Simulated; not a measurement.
# AsH2+ (triplet): trial inputs and their diagnosis

2 inputs are run for AsH2+ (triplet) as typed; the log has to tell whether the result can be used and what must change.

The runs use an electronic-structure code, Gaussian basis; the settings change from run to run.

22 further runs of the same task are left out: 7 that didn't finish, 15 set aside as unsound or not needed.

### 1 The geometry

The geometry is a PBE0/def2-TZVP stationary point (not a proven minimum) of the parent state, kept for this charge and spin. No spin-orbit coupling is included. 

3 atoms, charge 1, spin multiplicity 3.

Atoms are counted from 1 here; the program's logs count them from 0.

Bond lengths: As1–H2 1.526 Å, As1–H3 1.526 Å. Angles: H2–As1–H3 90.7°.

As a file:

```xyz
3
AsH2
As    0.0000   -0.0281    0.0000
H     0.0000    1.0445   -1.0859
H     0.0000    1.0445    1.0859
```

### 2 Input 1

The input, in.yaml:

```yaml
crystal:
  periodic: [false, false, false]
  atoms:
    - {symbol: As, position_ang: [0.000000, -0.028104, 0.000000]}
    - {symbol: H, position_ang: [0.000000, 1.044500, -1.085896]}
    - {symbol: H, position_ang: [0.000000, 1.044492, 1.085904]}
basis:
  gaussian: {orbitals: "6-31G*"}
total_charge: 1
magnetization: {spin_polarized: true, initial_magnetization: 3}
correlation: {method: mp2, electrons: valence}
output: {forces: true}
```

Launch:

```sh
> dft run in.yaml --threads 1 --pin off --events-out ev --progress --plain --max-ram 2393MiB
```

The log of the run:

```text
Error: a molecule whose nuclei and cores have a total charge of 35 cannot have a net charge of 1 together with 3 unpaired electrons
```

It took 0.03 s on 1 thread of Intel Xeon Platinum 8259CL at 2.50GHz, shared host.

Diagnosis: The run was refused. The number of unpaired electrons doesn't fit the electron count. Fix: make charge and initial_magnetization agree.

### 3 Input 2

The input, in.yaml:

```yaml
crystal:
  periodic: [false, false, false]
  atoms:
    - {symbol: As, position_ang: [0.000000, -0.028104, 0.000000]}
    - {symbol: H, position_ang: [0.000000, 1.044500, -1.085896]}
    - {symbol: H, position_ang: [0.000000, 1.044492, 1.085904]}
basis:
  gaussian: {orbitals: 6-31G}
total_charge: 1
magnetization: {spin_polarized: false, initial_magnetization: 2}
correlation: {method: mp2, frozen_orbitals: {As: 9}}
accuracy: high
output: {forces: true}
```

Same command.

The log of the run:

```text
Functional definition: HF
  name "HF"
  cite "Fock, Z. Phys. 61, 126 (1930) doi:10.1007/BF01340294"
  parent pbe
  exchange = exact_x
  correlation = 0
Error: "frozen_orbitals" has no count for H
```

Run time: 0.06 s. Hardware: 1 thread of Intel Xeon Platinum 8259CL at 2.50GHz, shared host.

**Diagnosis.** The run was refused. The frozen-orbital counts are incomplete or too large. Cure: leave frozen_orbitals out, or give each element a count that its core has.

### 4 How the runs ended

| input | level | ended | cause | time |
| --- | --- | --- | --- | --- |
| 1 | MP2 on UHF/6-31G* | refused | the number of unpaired electrons doesn't fit the electron count | 0.03 s |
| 2 | MP2 on ROHF/6-31G | refused | the frozen-orbital counts are incomplete or too large | 0.06 s |

2 refused.
